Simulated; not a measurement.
# AlNi2: pulling the crystal apart, part 2 of 2

This session takes AlNi2 and sets out to open the crystal across a (0 0 1) plane.

DFT r2SCAN, scalar-relativistic, plane waves, PAW. Earlier steps stand in the parts before.

### Step 5. Point d = 3.00 Å

input.yaml reads:

```yaml
crystal:
  lattice:
    - [-1.9893330415, -3.4456259011, 0.0]
    - [1.9893330415, -3.4456259011, 0.0]
    - [0.0, 0.0, 12.8186620913]
  atoms:
    - { symbol: Al, position: [0.6666666667, 0.6666666667, 0.0363581861] }
    - { symbol: Al, position: [0.6666666667, 0.6666666667, 0.419341294] }
    - { symbol: Al, position: [0.3333333333, 0.3333333333, 0.2738581312] }
    - { symbol: Al, position: [0.3333333333, 0.3333333333, 0.656841239] }
    - { symbol: Ni, position: [0.6666666667, 0.6666666667, 0.2260872169] }
    - { symbol: Ni, position: [0.6666666667, 0.6666666667, 0.6090703247] }
    - { symbol: Ni, position: [0.3333333333, 0.3333333333, 0.0841291004] }
    - { symbol: Ni, position: [0.3333333333, 0.3333333333, 0.4671122082] }
    - { symbol: Ni, position: [1.0, 0.0, 0.1551081587] }
    - { symbol: Ni, position: [1.0, 0.0, 0.5380912665] }
    - { symbol: Ni, position: [1.0, 0.0, 0.7295828204] }
    - { symbol: Ni, position: [1.0, 0.0, 0.3465997126] }
basis:
  ecutwfc: 500
kpoints:
  mp_grid: { grid: [14, 14, 5] }
hamiltonian:
  xc: r2scan
scf:
  occupations: { method: gaussian, width: 0.15 }
output:
  forces: true
  stress: true
  eigenvalues: true
```

Run with:

```console
$ dft run input.yaml --threads 2 --pin off --max-ram 5120MiB --backend cpu --events-out ev --progress --plain --runs-dir out
```

The log of the run, cut to the lines that bear on the results:

```text
Warning: RAYON_NUM_THREADS=2 ignored (pool sized by the plan → 2); use --threads N
[...]
Pseudopotentials: kind: paw
Pseudopotential: Al, paw, valence charge 3, recommended cutoff 500 eV (meta_gga), Al.paw
Pseudopotential: Ni, paw, valence charge 18, recommended cutoff 500 eV (meta_gga), Ni.paw
Functional definition: r2SCAN
[...]
Crystal: 12 atoms, lattice volume = 175.731 Å³
Basis set: ecut = 500 eV, 4481 PW (Γ), exchange–correlation on 120×120×384 points (64 copies of the dense FFT grid, shifted against one another)
Bands: 94, of which v1, the nominal top of the filled ones, is band 78 counted from 1 (77 counted from 0)
Symmetry: 6 space group operations
Space group: P3m1 (ITA 156), of the structure as read, at distance tolerance 5.6e-5 Å
k-points: 104 of 980 (time reversal used)
[...]
SCF converged after 11 iterations
Free energy (F): -48925.792379 eV
[...]
E sigma→0 (E₀):  -48925.753315 eV
Entropy (-TS):   -0.078128 eV (-6.511 meV/atom)
Fermi energy:    10.935843 eV
[...]
--- Forces (eV/Å), atoms counted from 1 ---
  atom   1  Al     0.00000000     0.00000000     0.24983819
  atom   2  Al     0.00000000     0.00000000     0.15880236
  atom   3  Al    -0.00000000     0.00000000    -0.12603585
  atom   4  Al     0.00000000    -0.00000000     0.45517653
  atom   5  Ni     0.00000000    -0.00000000     0.03154787
  atom   6  Ni     0.00000000     0.00000000     0.24907277
  atom   7  Ni     0.00000000     0.00000000     0.66690856
  atom   8  Ni     0.00000000    -0.00000000    -0.11099733
[...]
--- Stress (GPa, compression-positive) ---
       -3.536760       0.000000      -0.000000
        0.000000      -3.536760       0.000000
       -0.000000       0.000000      -5.419448
  P = ⅓ Tr σ = -4.1643 GPa (-41.643 kbar)
--- Band table (eV; the first three rows and the last of 104) ---
[...]
```

Wall time 55 s (2 threads of AMD EPYC 9R45 (Zen 5), shared host); peak memory 1.9 GiB.

### Step 6. Point d = 0.50 Å

input.yaml reads:

```yaml
crystal:
  lattice:
    - [-1.9893330415, -3.4456259011, 0.0]
    - [1.9893330415, -3.4456259011, 0.0]
    - [0.0, 0.0, 10.3186620913]
  atoms:
    - { symbol: Al, position: [0.6666666667, 0.6666666667, 0.0451670283] }
    - { symbol: Al, position: [0.6666666667, 0.6666666667, 0.5209390811] }
    - { symbol: Al, position: [0.3333333333, 0.3333333333, 0.3402083345] }
    - { symbol: Al, position: [0.3333333333, 0.3333333333, 0.8159803873] }
    - { symbol: Ni, position: [0.6666666667, 0.6666666667, 0.2808635084] }
    - { symbol: Ni, position: [0.6666666667, 0.6666666667, 0.7566355612] }
    - { symbol: Ni, position: [0.3333333333, 0.3333333333, 0.1045118544] }
    - { symbol: Ni, position: [0.3333333333, 0.3333333333, 0.5802839072] }
    - { symbol: Ni, position: [1.0, 0.0, 0.1926876814] }
    - { symbol: Ni, position: [1.0, 0.0, 0.6684597342] }
    - { symbol: Ni, position: [1.0, 0.0, 0.9063457606] }
    - { symbol: Ni, position: [1.0, 0.0, 0.4305737078] }
basis:
  ecutwfc: 500
kpoints:
  mp_grid: { grid: [14, 14, 5] }
hamiltonian:
  xc: r2scan
scf:
  occupations: { method: gaussian, width: 0.15 }
output:
  forces: true
  stress: true
  eigenvalues: true
  write_density: true
  write_potential: true
  elf: true
  volumetric_format: npy
```

Run with:

```console
$ dft run input.yaml --threads 2 --pin off --max-ram 5120MiB --backend cpu --events-out ev --progress --plain --runs-dir out
```

The log of the run, cut to the lines that bear on the results:

```text
Warning: RAYON_NUM_THREADS=2 ignored (pool sized by the plan → 2); use --threads N
[...]
Pseudopotentials: kind: paw
Pseudopotential: Al, paw, valence charge 3, recommended cutoff 500 eV (meta_gga), Al.paw
Pseudopotential: Ni, paw, valence charge 18, recommended cutoff 500 eV (meta_gga), Ni.paw
Functional definition: r2SCAN
[...]
Crystal: 12 atoms, lattice volume = 141.458 Å³
Basis set: ecut = 500 eV, 3619 PW (Γ), exchange–correlation on 120×120×320 points (64 copies of the dense FFT grid, shifted against one another)
Bands: 94, of which v1, the nominal top of the filled ones, is band 78 counted from 1 (77 counted from 0)
Symmetry: 6 space group operations
Space group: P3m1 (ITA 156), of the structure as read, at distance tolerance 5.2e-5 Å
k-points: 104 of 980 (time reversal used)
[...]
SCF converged after 20 iterations
Free energy (F): -48928.938815 eV
[...]
E sigma→0 (E₀):  -48928.901388 eV
Entropy (-TS):   -0.074855 eV (-6.238 meV/atom)
Fermi energy:    14.598256 eV
[...]
--- Forces (eV/Å), atoms counted from 1 ---
  atom   1  Al    -0.00000000     0.00000000    -1.07670440
  atom   2  Al     0.00000000     0.00000000     0.09762179
  atom   3  Al    -0.00000000    -0.00000000    -0.13849125
  atom   4  Al     0.00000000    -0.00000000     0.73105715
  atom   5  Ni    -0.00000000    -0.00000000    -0.03368681
  atom   6  Ni    -0.00000000    -0.00000000     0.44674061
  atom   7  Ni     0.00000000     0.00000000    -0.43804977
  atom   8  Ni     0.00000000    -0.00000000    -0.02781344
[...]
--- Stress (GPa, compression-positive) ---
       -2.507783       0.000000      -0.000000
        0.000000      -2.507783      -0.000000
       -0.000000       0.000000      -9.901787
  P = ⅓ Tr σ = -4.9725 GPa (-49.725 kbar)
--- Band table (eV; the first three rows and the last of 104) ---
[...]
```

Run time: 78 s. Hardware: 2 threads of AMD EPYC 9R45 (Zen 5), shared host; peak memory 1.6 GiB.

Density in a lattice plane of the grid's cell (edges 3.98 and 10.32 Å, at 0.333 of the third edge), which holds Al and Ni.

Ten even steps from ' ' (0.06 e/Å³) to '@' (44.64 e/Å³):
```
                    
                    
                    
                    
                    
                    
                    
    ..##==          
      ==--          
                    
                    
                    
                    
                    
                    
                    
      ::..          
    ..@@**          
      ..            
                    
```
Columns run along the first of these edges and rows up along the second, over one cell in 10 and 20 even steps from the bottom left corner. Atoms in the plane (fractional): Al at (0.33, 0.34), Al at (0.33, 0.82), Ni at (0.33, 0.10), Ni at (0.33, 0.58).

ELF in the same plane.

Ten even steps from ' ' (0.02) to '@' (0.64):
```
==++++++++++++==--==
==****==++##**--::--
**%%..    ==%%++====
**##      --%%++====
++##**::--####==----
==++++++++++++------
==--::----::====----
++::==%%##----++++++
**::==##**----######
**==::--::--++##****
++************++====
++##==..::**##++====
####      ::##**==++
**##::    ==##++----
==**########**==----
====--------==------
==::--++++::--======
++::++@@%%----******
##----====::==####%%
**++::::::--**##****
```
Columns run along the first of these edges and rows up along the second, over one cell in 10 and 20 even steps from the bottom left corner. Atoms in the plane (fractional): Al at (0.33, 0.34), Al at (0.33, 0.82), Ni at (0.33, 0.10), Ni at (0.33, 0.58).

Both are smooth fields of the valence electrons: close to the nuclei they are not physical.

The highest ELF values outside the cores: 0.58 on the Al–Ni line, 1.0 Å from Al; 0.55 beside Al, off the lines to its neighbours, 1.0 Å from Al; 0.52 in the shell around Al, 1.1 Å from Al.

### Step 7. Results of the scan

Collected from the runs (energy zero: the undisturbed cell):

```tsv
d (Å)	energy (J/m²)	traction (GPa)
0.00	0.00	0.0
0.50	1.02	30.2
1.00	2.48	25.5
3.00	4.70	2.9
```

### Step 8. What came out

The summary covers parts 1 to 2.

| quantity | value |
| --- | --- |
| energy at d = 3.00 Å | 4.70 J/m² |
| largest traction sampled | 30.2 GPa at d = 0.50 Å |

**Reading.** At the widest gap sampled, 3.00 Å, the traction is still 2.9 GPa, so 4.70 J/m² is not yet the full work of separation. The traction peaks at 30.2 GPa near 0.50 Å, an estimate of the ideal strength of rigid blocks on this coarse sampling. The final runs have no spin polarisation, so a magnetic state may lie lower.
